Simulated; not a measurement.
# C₁₀H₁₀ClFZr: a spread of methods and bases, part 2 of 2

Gaussian basis; the settings change from run to run. The steps go on from the part before.

## Step 6: wB97/def2-TZVPP

Set apart from the defaults: the search for lower states set to off.

in.yaml

```yaml
crystal:
  periodic: [false, false, false]
  atoms:
    - {symbol: F, position_ang: [0.631807, -0.321737, -2.332331]}
    - {symbol: Zr, position_ang: [0.306100, -0.462664, -0.429128]}
    - {symbol: Cl, position_ang: [1.228063, -2.652226, 0.046584]}
    - {symbol: C, position_ang: [-2.029382, -0.636479, -1.411757]}
    - {symbol: C, position_ang: [-2.009585, 0.477809, -0.547629]}
    - {symbol: C, position_ang: [-1.857311, -0.003819, 0.777232]}
    - {symbol: C, position_ang: [-1.743358, -1.401733, 0.719198]}
    - {symbol: C, position_ang: [-1.843911, -1.792699, -0.639045]}
    - {symbol: C, position_ang: [0.763513, 1.801441, 0.547471]}
    - {symbol: C, position_ang: [1.672449, 1.660804, -0.517554]}
    - {symbol: C, position_ang: [2.578095, 0.632283, -0.187121]}
    - {symbol: C, position_ang: [2.244438, 0.153146, 1.096085]}
    - {symbol: C, position_ang: [1.117210, 0.862393, 1.549545]}
    - {symbol: H, position_ang: [-2.088327, -0.597890, -2.488616]}
    - {symbol: H, position_ang: [-2.122984, 1.511012, -0.841405]}
    - {symbol: H, position_ang: [-1.831741, 0.599466, 1.671760]}
    - {symbol: H, position_ang: [-1.580183, -2.065072, 1.555257]}
    - {symbol: H, position_ang: [-1.755623, -2.801621, -1.011598]}
    - {symbol: H, position_ang: [-0.049341, 2.510054, 0.599160]}
    - {symbol: H, position_ang: [1.645308, 2.201986, -1.451397]}
    - {symbol: H, position_ang: [3.365887, 0.252992, -0.820662]}
    - {symbol: H, position_ang: [2.736873, -0.652803, 1.616650]}
    - {symbol: H, position_ang: [0.622002, 0.725346, 2.499292]}
basis:
  gaussian: {orbitals: def2-TZVPP}
hamiltonian: {xc: {name: wB97}}
scf: {lower_state_search: off}
output: {forces: true}
```

Run with:

```bash
$ dft run in.yaml --threads 11 --pin off --events-out ev --progress --plain --max-ram 174080MiB --backend cuda --devices 0, --max-vram 75GiB
```

Output (excerpt; [...] marks lines left out):

```text
Functional definition: wB97
  name "wB97"
  cite "Chai & Head-Gordon, J. Chem. Phys. 128, 084106 (2008) doi:10.1063/1.2834918"
  cite "Becke, J. Chem. Phys. 107, 8554 (1997) doi:10.1063/1.475007"
[...]
  # The coefficients of nought are those of the uniform gas.
[...]
      + integral(e_c_pw_opposite_spin*poly(b97_u_opposite, 1, cos1, cos2, cos3, cos4))
[...]
3152 factors; their error is unknown
946 factors; integrals over basis functions are off by at most 1.4e-5 eV
[...]
mean field -27061.89706813 eV, -994.5063740412 hartree, gradient 3.3e-6 eV, S^2 0.000000; 0 other end points of the search recorded, 0 dependent functions left out
[...]
reference -27061.89704934 eV, -994.5063733508 hartree; 54, 54 occupied and 525, 525 virtual orbitals, 3152 factors
Total energy: -27061.89704934 eV, -994.5063733508 hartree
[...]
Atom 15 at    -1.831741     0.599466     1.671760 Å, force     0.011151     0.035846     0.047112 eV/Å
Atom 16 at    -1.580183    -2.065072     1.555257 Å, force     0.005898    -0.035904     0.038846 eV/Å
Atom 17 at    -1.755623    -2.801621    -1.011598 Å, force     0.007014    -0.048881    -0.014273 eV/Å
Atom 18 at    -0.049341     2.510054     0.599160 Å, force    -0.046371     0.031099     0.002860 eV/Å
Atom 19 at     1.645308     2.201986    -1.451397 Å, force     0.003455     0.026091    -0.040284 eV/Å
Atom 20 at     3.365887     0.252992    -0.820662 Å, force     0.034978    -0.015318    -0.026903 eV/Å
Atom 21 at     2.736873    -0.652803     1.616650 Å, force     0.021664    -0.042469     0.022414 eV/Å
Atom 22 at     0.622002     0.725346     2.499292 Å, force    -0.025049    -0.004693     0.046261 eV/Å
Dipole moment:    -0.381056     0.647348     0.376164 e Å
Checks for a lower state left out: stability, starts, cluster_reference, orbital_swaps, neighbouring_geometries, increment
```

It took 13 s on 1 × H100 with 11 threads of AMD EPYC 7R13, shared host.

Largest force 0.288 eV/Å, dipole 4.04 D.

## Step 7: PBE/def2-SVP

This run has unrestricted orbitals, D4 dispersion.

in.yaml, as its differences from that of step 6:

```diff
@@ -27,5 +27,4 @@
 basis:
-  gaussian: {orbitals: def2-TZVPP}
-hamiltonian: {xc: {name: wB97}}
-scf: {lower_state_search: off}
-output: {forces: true}
+  gaussian: {orbitals: def2-SVP}
+magnetization: {spin_polarized: true, initial_magnetization: 0}
+hamiltonian: {xc: {name: PBE}, dispersion: d4}
```

Run with:

```bash
$ dft run in.yaml --threads 11 --pin off --events-out ev --progress --plain --max-ram 174080MiB --backend cpu
```

Output:

```text
Functional definition: PBE
  name "PBE"
  cite "Perdew, Burke & Ernzerhof, Phys. Rev. Lett. 77, 3865 (1996) doi:10.1103/PhysRevLett.77.3865"
  parent pbe
  parameter kappa = 0.804
  parameter beta = 0.06672455060314922
  exchange = pbe_x(kappa = kappa, mu = beta*pi^2/3)
  correlation = pbe_c(beta = beta)
2781 factors; their error is unknown
mean field evaluation 1: about -27000.6917 eV, gradient 6.7e1 eV
mean field evaluation 2: about -26894.9009 eV, gradient 1.7e2 eV
mean field evaluation 4: about -27022.6378 eV, gradient 2.0e1 eV
mean field evaluation 8: about -27024.5493 eV, gradient 2.5e-1 eV
mean field evaluation 16: about -27024.3939 eV, gradient 3.8e-3 eV
mean field -27024.39385112 eV, -993.1281562364 hartree, gradient 3.0e-5 eV, S^2 0.000000; 0 other end points of the search recorded, 0 dependent functions left out
reference -27024.39394756 eV, -993.1281597808 hartree; 54, 54 occupied and 199, 199 virtual orbitals, 2781 factors
Total energy: -27025.21148201 eV, -993.1582036176 hartree
```

Run time: 6.5 s. Hardware: 11 threads of AMD EPYC 7R13, shared host.

⟨S²⟩ 0.000.

## Step 8: CAM-B3LYP/STO-3G

This run has high accuracy.

in.yaml, as its differences from that of step 7:

```diff
@@ -27,4 +27,5 @@
 basis:
-  gaussian: {orbitals: def2-SVP}
-magnetization: {spin_polarized: true, initial_magnetization: 0}
-hamiltonian: {xc: {name: PBE}, dispersion: d4}
+  gaussian: {orbitals: STO-3G}
+hamiltonian: {xc: {name: CAM-B3LYP}}
+accuracy: high
+output: {forces: true}
```

Same command.

Output (excerpt; [...] marks lines left out):

```text
Functional definition: CAM-B3LYP
  name "CAM-B3LYP"
  cite "Yanai, Tew & Handy, Chem. Phys. Lett. 393, 51 (2004) doi:10.1016/j.cplett.2004.06.011"
  cite "Iikura, Tsuneda, Yanai & Hirao, J. Chem. Phys. 115, 3540 (2001) doi:10.1063/1.1383587"
  cite "Becke, Phys. Rev. A 38, 3098 (1988) doi:10.1103/PhysRevA.38.3098"
  cite "Lee, Yang & Parr, Phys. Rev. B 37, 785 (1988) doi:10.1103/PhysRevB.37.785"
  cite "Vosko, Wilk & Nusair, Can. J. Phys. 58, 1200 (1980) doi:10.1139/p80-159"
[...]
  # Exact exchange under (alpha + beta erf(omega r))/r, Becke's under what is left of 1/r.
[...]
2600 factors; integrals over basis functions are off by at most 4.4e-9 eV
606 factors; integrals over basis functions are off by at most 1.0e-9 eV
[...]
Atom 13 at    -2.088327    -0.597890    -2.488616 Å, force    -0.200311     0.009276    -0.543667 eV/Å
Atom 14 at    -2.122984     1.511012    -0.841405 Å, force    -0.164948     0.453921    -0.108338 eV/Å
Atom 15 at    -1.831741     0.599466     1.671760 Å, force    -0.063865     0.284565     0.418122 eV/Å
Atom 16 at    -1.580183    -2.065072     1.555257 Å, force    -0.039476    -0.338570     0.419134 eV/Å
Atom 17 at    -1.755623    -2.801621    -1.011598 Å, force    -0.086998    -0.528269    -0.167790 eV/Å
Atom 18 at    -0.049341     2.510054     0.599160 Å, force    -0.322744     0.384822     0.069371 eV/Å
Atom 19 at     1.645308     2.201986    -1.451397 Å, force     0.081409     0.389186    -0.388108 eV/Å
Atom 20 at     3.365887     0.252992    -0.820662 Å, force     0.477786    -0.076784    -0.228645 eV/Å
Atom 21 at     2.736873    -0.652803     1.616650 Å, force     0.336789    -0.371902     0.324786 eV/Å
Atom 22 at     0.622002     0.725346     2.499292 Å, force    -0.169680     0.012706     0.458184 eV/Å
Dipole moment:    -0.340004     0.696607     0.061074 e Å
```

It took 9.5 s on 11 threads of AMD EPYC 7R13, shared host.

Largest force 2.419 eV/Å, dipole 3.73 D.

## Step 9: rPW86-PBE/def2-TZVPP

Options: density fitting with def2-universal-jkfit, D3(BJ) dispersion.

in.yaml, as its differences from that of step 8:

```diff
@@ -27,5 +27,4 @@
 basis:
-  gaussian: {orbitals: STO-3G}
-hamiltonian: {xc: {name: CAM-B3LYP}}
-accuracy: high
+  gaussian: {orbitals: def2-TZVPP, fitting: {mean_field: def2-universal-jkfit}}
+hamiltonian: {xc: {name: rPW86-PBE}, dispersion: d3bj}
 output: {forces: true}
```

Run with:

```bash
$ dft run in.yaml --threads 11 --pin off --events-out ev --progress --plain --max-ram 174080MiB --backend cuda --devices 0, --max-vram 75GiB
```

Output (excerpt; [...] marks lines left out):

```text
Functional definition: rPW86-PBE
  name "rPW86-PBE"
  cite "Murray, Lee & Langreth, J. Chem. Theory Comput. 5, 2754 (2009) doi:10.1021/ct900365q"
  cite "Perdew, Burke & Ernzerhof, Phys. Rev. Lett. 77, 3865 (1996) doi:10.1103/PhysRevLett.77.3865"
  parent pbe
[...]
1390 factors; integrals over basis functions are off by at most 1.6e0 eV
[...]
mean field -27106.08279439 eV, -996.1301695311 hartree, gradient 1.5e-5 eV, S^2 0.000000; 0 other end points of the search recorded, 0 dependent functions left out
[...]
reference -27106.08297825 eV, -996.1301762876 hartree; 54, 54 occupied and 525, 525 virtual orbitals, 1390 factors
Total energy: -27106.97921419 eV, -996.1631123512 hartree
Atom 0 at     0.631807    -0.321737    -2.332331 Å, force     0.117432     0.022919    -0.618277 eV/Å
Atom 1 at     0.306100    -0.462664    -0.429128 Å, force     0.038318    -0.152878     0.176356 eV/Å
[...]
Atom 13 at    -2.088327    -0.597890    -2.488616 Å, force    -0.014371     0.003526    -0.089106 eV/Å
Atom 14 at    -2.122984     1.511012    -0.841405 Å, force    -0.011988     0.088318    -0.022133 eV/Å
Atom 15 at    -1.831741     0.599466     1.671760 Å, force    -0.004024     0.051412     0.075297 eV/Å
Atom 16 at    -1.580183    -2.065072     1.555257 Å, force     0.006660    -0.054985     0.069273 eV/Å
Atom 17 at    -1.755623    -2.801621    -1.011598 Å, force     0.000368    -0.082744    -0.029025 eV/Å
Atom 18 at    -0.049341     2.510054     0.599160 Å, force    -0.065000     0.060869     0.008490 eV/Å
Atom 19 at     1.645308     2.201986    -1.451397 Å, force     0.000670     0.052004    -0.074125 eV/Å
Atom 20 at     3.365887     0.252992    -0.820662 Å, force     0.069061    -0.027822    -0.049496 eV/Å
Atom 21 at     2.736873    -0.652803     1.616650 Å, force     0.044032    -0.056278     0.046739 eV/Å
Atom 22 at     0.622002     0.725346     2.499292 Å, force    -0.042520    -0.007833     0.081001 eV/Å
Dipole moment:    -0.346212     0.580761     0.353755 e Å
```

Run time: 12 s. Hardware: 1 × H100 with 11 threads of AMD EPYC 7R13, shared host.

Largest force 0.630 eV/Å, dipole 3.67 D.

## Step 10: The runs in one table

```
               level  charge  multiplicity  geometry  functions  energy (eV)   time
  BHLYP/x2c-TZVPPall       0             1   relaxed        602  -123739.186   15 s
       revPBE/STO-3G       0             1   relaxed        101  -120838.210  2.5 s
 B97M-V/x2c-TZVPPall       0             3    shaken        602  -123699.829   87 s
   PBE0/ANO-RCC-VTZP       0             1   relaxed        572  -123719.136   21 s
     wB97/def2-TZVPP       0             1   relaxed        579   -27061.897   13 s
        PBE/def2-SVP       0             1   relaxed        253   -27025.211  6.5 s
    CAM-B3LYP/STO-3G       0             1   relaxed        101  -120845.702  9.5 s
rPW86-PBE/def2-TZVPP       0             1   relaxed        579   -27106.979   12 s
```

## Step 11: Results

The summary covers parts 1 to 2.

| quantity | value |
| --- | --- |
| runs | 8 |
| quickest | revPBE/STO-3G, 2.5 s |
| slowest | B97M-V/x2c-TZVPPall, 87 s |
| spread of total energies, same state and geometry | 96714.0 eV |
| dipole, same state and geometry | 3.31 to 4.17 D |

What this shows: B97M-V/x2c-TZVPPall took 35 times as long as revPBE/STO-3G. The jobs differ in tasks and options as well as level. The totals spread over 96714 eV; they can't be compared across methods or bases. Some of these runs are scalar-relativistic and others not, which shifts the totals of all-electron atoms past neon by eV; core potentials, where a basis has them, take the core out of the total altogether. At the PBE0-D4/def2-TZVP geometry and in the same state, runs without warnings or point charges leave forces up to 2.42 eV/Å (CAM-B3LYP/STO-3G). At that geometry and state the dipole changes by 26 % between the lowest and highest value.
